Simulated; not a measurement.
# C2H9NO2Zr: single points with varied inputs, part 2 of 2

Gaussian basis; the settings change from run to run. The steps go on from the part before.

### 7 B97M-V/x2c-TZVPPall

Set apart from the defaults: a grid of angular degree 47.

Contents of in.yaml:

```yaml
crystal:
  periodic: [false, false, false]
  atoms:
    - {symbol: C, position_ang: [-0.520233, -1.011845, 2.474571]}
    - {symbol: O, position_ang: [-0.349914, -0.402468, 1.239178]}
    - {symbol: Zr, position_ang: [-0.054878, 0.594098, -0.372069]}
    - {symbol: C, position_ang: [1.607133, -0.501366, -1.405022]}
    - {symbol: N, position_ang: [-1.679676, 0.434979, -1.595293]}
    - {symbol: O, position_ang: [0.517103, 2.434527, -0.251618]}
    - {symbol: H, position_ang: [-1.566767, -0.952843, 2.793306]}
    - {symbol: H, position_ang: [-0.236770, -2.068479, 2.422476]}
    - {symbol: H, position_ang: [0.098520, -0.528529, 3.238676]}
    - {symbol: H, position_ang: [1.348854, -1.551604, -1.580760]}
    - {symbol: H, position_ang: [1.841251, -0.053313, -2.377100]}
    - {symbol: H, position_ang: [2.523805, -0.482617, -0.802915]}
    - {symbol: H, position_ang: [-2.360375, -0.312161, -1.584446]}
    - {symbol: H, position_ang: [-1.969664, 1.121052, -2.278866]}
    - {symbol: H, position_ang: [0.801611, 3.280577, 0.079884]}
basis:
  gaussian: {orbitals: x2c-TZVPPall, final_grid: {core_spheres: 20, valence_spheres: 16, degree: 47}}
hamiltonian: {xc: {name: B97M-V}}
output: {forces: true}
```

Started as:

```console
> dft run in.yaml --threads 2 --pin off --events-out ev --progress --plain --max-ram 20480MiB --backend cuda --devices 0, --max-vram 18GiB
```

Log (excerpt; [...] marks lines left out):

```text
Functional definition: B97M-V
  name "B97M-V"
  cite "Mardirossian & Head-Gordon, J. Chem. Phys. 142, 074111 (2015) doi:10.1063/1.4907719"
  cite "Becke, J. Chem. Phys. 107, 8554 (1997) doi:10.1063/1.475007"
  cite "Vydrov & Van Voorhis, J. Chem. Phys. 133, 244103 (2010) doi:10.1063/1.3521275"
  # Of w^i u^j: cxij and so on, Table III.
[...]
  gx(w, u) = cx00 + cx01*u + cx02*u^2 + (cx10 + cx11*u)*w
  gss(w, u) = css00 + css02*u^2 + css10*w + (css32*w^3 + css42*w^4)*u^2
  gos(w, u) = cos00 + cos01*u + cos03*u^3 + cos10*w + cos32*w^3*u^2
[...]
      + integral(e_c_pw_mod_opposite_spin*gos(b97_w_opposite, b97_u_opposite)) + vv10(b, c)
1887 factors; their error is unknown
[...]
mean field -105714.22679664 eV, -3884.9261790999 hartree, gradient 6.1e-5 eV, S^2 0.000000; 0 other end points of the search recorded, 0 dependent functions left out
[...]
Atom 5 at     0.517103     2.434527    -0.251618 Å, force     0.103237     0.284230     0.035056 eV/Å
Atom 6 at    -1.566767    -0.952843     2.793306 Å, force     0.211538    -0.019289    -0.051643 eV/Å
Atom 7 at    -0.236770    -2.068479     2.422476 Å, force    -0.059608     0.209297     0.023624 eV/Å
Atom 8 at     0.098520    -0.528529     3.238676 Å, force    -0.128174    -0.103739    -0.142046 eV/Å
Atom 9 at     1.348854    -1.551604    -1.580760 Å, force     0.066990     0.159490     0.013752 eV/Å
Atom 10 at     1.841251    -0.053313    -2.377100 Å, force    -0.015460    -0.092371     0.147603 eV/Å
Atom 11 at     2.523805    -0.482617    -0.802915 Å, force    -0.128953    -0.015379    -0.110870 eV/Å
Atom 12 at    -2.360375    -0.312161    -1.584446 Å, force     0.086543     0.179286    -0.056415 eV/Å
Atom 13 at    -1.969664     1.121052    -2.278866 Å, force    -0.008670    -0.171836     0.115784 eV/Å
Atom 14 at     0.801611     3.280577     0.079884 Å, force    -0.065223    -0.191000    -0.058773 eV/Å
Dipole moment:    -0.235186     0.171902     0.317411 e Å
```

Wall time 3.4 s (1 × H100 (card shared with other runs) with 2 threads, shared host); peak host memory 0.98 GiB.

Largest force 0.304 eV/Å, dipole 2.07 D.

### 8 revPBE/def2-mTZVPP

Options: charge +1, multiplicity 2, coordinates scaled by 0.92, density fitting with def2-universal-jkfit, D3(BJ) with three-body dispersion.

Contents of in.yaml:

```yaml
crystal:
  periodic: [false, false, false]
  atoms:
    - {symbol: C, position_ang: [-0.478614, -0.930897, 2.276605]}
    - {symbol: O, position_ang: [-0.321921, -0.370271, 1.140044]}
    - {symbol: Zr, position_ang: [-0.050488, 0.546570, -0.342303]}
    - {symbol: C, position_ang: [1.478563, -0.461256, -1.292620]}
    - {symbol: N, position_ang: [-1.545302, 0.400181, -1.467670]}
    - {symbol: O, position_ang: [0.475735, 2.239765, -0.231489]}
    - {symbol: H, position_ang: [-1.441425, -0.876615, 2.569841]}
    - {symbol: H, position_ang: [-0.217828, -1.903000, 2.228678]}
    - {symbol: H, position_ang: [0.090638, -0.486247, 2.979582]}
    - {symbol: H, position_ang: [1.240946, -1.427476, -1.454299]}
    - {symbol: H, position_ang: [1.693951, -0.049048, -2.186932]}
    - {symbol: H, position_ang: [2.321900, -0.444008, -0.738682]}
    - {symbol: H, position_ang: [-2.171545, -0.287188, -1.457691]}
    - {symbol: H, position_ang: [-1.812091, 1.031368, -2.096556]}
    - {symbol: H, position_ang: [0.737482, 3.018131, 0.073493]}
basis:
  gaussian: {orbitals: def2-mTZVPP, fitting: {mean_field: def2-universal-jkfit}}
total_charge: 1
magnetization: {spin_polarized: true, initial_magnetization: 1}
hamiltonian: {xc: {name: revPBE}, dispersion: d3bjatm}
output: {forces: true}
```

Started as:

```console
> dft run in.yaml --threads 2 --pin off --events-out ev --progress --plain --max-ram 20480MiB --backend cpu
```

Log (excerpt; [...] marks lines left out):

```text
Functional definition: revPBE
  name "revPBE"
  cite "Zhang & Yang, Phys. Rev. Lett. 80, 890 (1998) doi:10.1103/PhysRevLett.80.890"
  cite "Perdew, Burke & Ernzerhof, Phys. Rev. Lett. 77, 3865 (1996) doi:10.1103/PhysRevLett.77.3865"
[...]
798 factors; integrals over basis functions are off by at most 9.1e-1 eV
[...]
mean field -9078.84131450 eV, -333.6412644482 hartree, gradient 1.4e-5 eV, S^2 0.753677; 6 other end points of the search recorded, 0 dependent functions left out
[...]
reference -9078.84139465 eV, -333.6412673935 hartree; 28, 27 occupied and 160, 161 virtual orbitals, 798 factors
Total energy: -9079.57310909 eV, -333.6681574032 hartree
Atom 0 at    -0.478614    -0.930897     2.276605 Å, force    -0.400612    -0.717496     2.472294 eV/Å
Atom 1 at    -0.321921    -0.370271     1.140044 Å, force    -0.324767    -0.121367    -0.935393 eV/Å
[...]
Atom 5 at     0.475735     2.239765    -0.231489 Å, force    -0.233187     0.020853    -1.773286 eV/Å
Atom 6 at    -1.441425    -0.876615     2.569841 Å, force    -3.882913    -0.005170     1.324057 eV/Å
Atom 7 at    -0.217828    -1.903000     2.228678 Å, force     1.023262    -4.082683    -0.007574 eV/Å
Atom 8 at     0.090638    -0.486247     2.979582 Å, force     2.312764     1.586056     2.997246 eV/Å
Atom 9 at     1.240946    -1.427476    -1.454299 Å, force    -1.723736    -3.791947    -0.250896 eV/Å
Atom 10 at     1.693951    -0.049048    -2.186932 Å, force     0.372895     2.201693    -3.459290 eV/Å
Atom 11 at     2.321900    -0.444008    -0.738682 Å, force     3.072933     0.370145     2.540388 eV/Å
Atom 12 at    -2.171545    -0.287188    -1.457691 Å, force    -3.705371    -4.000733     0.039460 eV/Å
Atom 13 at    -1.812091     1.031368    -2.096556 Å, force    -1.577398     3.691489    -3.683246 eV/Å
Atom 14 at     0.737482     3.018131     0.073493 Å, force     1.910559     5.883842     2.288711 eV/Å
Dipole moment:    -0.033730    -0.160819    -0.144057 e Å
```

It took 12 s on 2 threads, shared host.

Largest force 6.596 eV/Å, ⟨S²⟩ 0.754.

### 9 SPW92/def2-TZVPD

Set apart from the defaults: atoms shaken by 0.03 Å.

Contents of in.yaml:

```yaml
crystal:
  periodic: [false, false, false]
  atoms:
    - {symbol: C, position_ang: [-0.486160, -1.039638, 2.485406]}
    - {symbol: O, position_ang: [-0.359974, -0.403144, 1.239403]}
    - {symbol: Zr, position_ang: [-0.048895, 0.606292, -0.388221]}
    - {symbol: C, position_ang: [1.588806, -0.553022, -1.413259]}
    - {symbol: N, position_ang: [-1.636457, 0.444187, -1.614669]}
    - {symbol: O, position_ang: [0.551425, 2.395222, -0.231322]}
    - {symbol: H, position_ang: [-1.552451, -1.004637, 2.843172]}
    - {symbol: H, position_ang: [-0.205056, -2.041016, 2.416263]}
    - {symbol: H, position_ang: [0.050320, -0.574354, 3.223060]}
    - {symbol: H, position_ang: [1.277225, -1.535787, -1.633475]}
    - {symbol: H, position_ang: [1.829819, -0.039498, -2.372888]}
    - {symbol: H, position_ang: [2.543189, -0.450329, -0.819225]}
    - {symbol: H, position_ang: [-2.347858, -0.307772, -1.640476]}
    - {symbol: H, position_ang: [-1.956831, 1.146673, -2.269294]}
    - {symbol: H, position_ang: [0.784652, 3.275149, 0.068970]}
basis:
  gaussian: {orbitals: def2-TZVPD}
hamiltonian: {xc: {name: SPW92}}
```

The command is unchanged.

Log:

```text
Functional definition: SPW92
  name "SPW92"
  cite "Dirac, Proc. Camb. Phil. Soc. 26, 376 (1930) doi:10.1017/S0305004100016108"
  cite "Slater, Phys. Rev. 81, 385 (1951) doi:10.1103/PhysRev.81.385"
  cite "Perdew & Wang, Phys. Rev. B 45, 13244 (1992) doi:10.1103/PhysRevB.45.13244"
  exchange = slater_x
  correlation = pw_c
1675 factors; their error is unknown
mean field evaluation 1: about -8990.7759 eV, gradient 1.4e2 eV
mean field evaluation 2: about -8787.6053 eV, gradient 3.2e2 eV
mean field evaluation 4: about -9024.0255 eV, gradient 4.2e1 eV
mean field evaluation 8: about -9027.4026 eV, gradient 1.0e0 eV
mean field evaluation 16: about -9027.3682 eV, gradient 4.8e-3 eV
mean field -9027.36819910 eV, -331.7496623471 hartree, gradient 8.3e-5 eV, S^2 0.000000; 0 other end points of the search recorded, 0 dependent functions left out
reference -9027.36827455 eV, -331.7496651198 hartree; 28, 28 occupied and 284, 284 virtual orbitals, 1675 factors
Total energy: -9027.36827455 eV, -331.7496651198 hartree
```

Wall time 3.7 s (2 threads, shared host).

### 10 CAM-B3LYP/def2-SVPD

Options: finite nuclei.

Contents of in.yaml:

```yaml
crystal:
  periodic: [false, false, false]
  atoms:
    - {symbol: C, position_ang: [-0.520233, -1.011845, 2.474571]}
    - {symbol: O, position_ang: [-0.349914, -0.402468, 1.239178]}
    - {symbol: Zr, position_ang: [-0.054878, 0.594098, -0.372069]}
    - {symbol: C, position_ang: [1.607133, -0.501366, -1.405022]}
    - {symbol: N, position_ang: [-1.679676, 0.434979, -1.595293]}
    - {symbol: O, position_ang: [0.517103, 2.434527, -0.251618]}
    - {symbol: H, position_ang: [-1.566767, -0.952843, 2.793306]}
    - {symbol: H, position_ang: [-0.236770, -2.068479, 2.422476]}
    - {symbol: H, position_ang: [0.098520, -0.528529, 3.238676]}
    - {symbol: H, position_ang: [1.348854, -1.551604, -1.580760]}
    - {symbol: H, position_ang: [1.841251, -0.053313, -2.377100]}
    - {symbol: H, position_ang: [2.523805, -0.482617, -0.802915]}
    - {symbol: H, position_ang: [-2.360375, -0.312161, -1.584446]}
    - {symbol: H, position_ang: [-1.969664, 1.121052, -2.278866]}
    - {symbol: H, position_ang: [0.801611, 3.280577, 0.079884]}
basis:
  gaussian: {orbitals: def2-SVPD, nuclear_model: gaussian}
hamiltonian: {xc: {name: CAM-B3LYP}}
```

Same command.

Log (excerpt; [...] marks lines left out):

```text
Functional definition: CAM-B3LYP
  name "CAM-B3LYP"
  cite "Yanai, Tew & Handy, Chem. Phys. Lett. 393, 51 (2004) doi:10.1016/j.cplett.2004.06.011"
  cite "Iikura, Tsuneda, Yanai & Hirao, J. Chem. Phys. 115, 3540 (2001) doi:10.1063/1.1383587"
  cite "Becke, Phys. Rev. A 38, 3098 (1988) doi:10.1103/PhysRevA.38.3098"
  cite "Lee, Yang & Parr, Phys. Rev. B 37, 785 (1988) doi:10.1103/PhysRevB.37.785"
  cite "Vosko, Wilk & Nusair, Can. J. Phys. 58, 1200 (1980) doi:10.1139/p80-159"
[...]
  # Exact exchange under (alpha + beta erf(omega r))/r, Becke's under what is left of 1/r.
[...]
1781 factors; their error is unknown
716 factors; integrals over basis functions are off by at most 6.1e-6 eV
[...]
mean field -9080.06774749 eV, -333.6863350292 hartree, gradient 6.1e-5 eV, S^2 0.000000; 0 other end points of the search recorded, 0 dependent functions left out
reference -9080.06792890 eV, -333.6863416958 hartree; 28, 28 occupied and 184, 184 virtual orbitals, 1781 factors
Total energy: -9080.06792890 eV, -333.6863416958 hartree
```

It took 6 s on 2 threads, shared host; peak memory 0.64 GiB.

### 11 All runs side by side

```tsv
level	charge	multiplicity	geometry	functions	energy (eV)	time
wB97X/def2-SVPD	0	3	relaxed, point charge	212	-9076.819	6 min
HSE06/x2c-TZVPPall	0	1	relaxed	360	-105718.096	3.2 s
B97/ANO-RCC-VTZP	0	1	relaxed, point charge	344	-105727.534	6.5 s
PBEsol/def2-SVP	0	1	relaxed	146	-9043.516	1.8 s
PBE0-DH/def2-SVPD	0	1	shaken, point charge	212	-9074.313	13 s
B97M-V/x2c-TZVPPall	0	1	relaxed	360	-105714.227	3.4 s
revPBE/def2-mTZVPP	1	2	scaled	188	-9079.573	12 s
SPW92/def2-TZVPD	0	1	shaken	312	-9027.368	3.7 s
CAM-B3LYP/def2-SVPD	0	1	relaxed	212	-9080.068	6 s
```

### 12 Summary of results

This closing draws on all 2 parts.

| quantity | value |
| --- | --- |
| runs | 9 |
| quickest | PBEsol/def2-SVP, 1.8 s |
| slowest | wB97X/def2-SVPD, 6 min |
| spread of total energies, same state and geometry | 96674.6 eV |
| dipole, same state and geometry | 2.05 to 2.07 D |

What this shows: wB97X/def2-SVPD took 198 times as long as PBEsol/def2-SVP. The jobs differ in tasks and options as well as level. The totals spread over 96675 eV; they can't be compared across methods or bases. Some of these runs are scalar-relativistic and others not, which shifts the totals of all-electron atoms past neon by eV; core potentials, where a basis has them, take the core out of the total altogether. At the PBE0-D4/def2-TZVP geometry and in the same state, runs without warnings or point charges leave forces up to 0.30 eV/Å (B97M-V/x2c-TZVPPall).

Hardware for the timed runs behind this: 2 threads (processor not recorded), plus one NVIDIA H100 GPU for 3 of the runs. Some GPUs were shared, and the program was a development build.
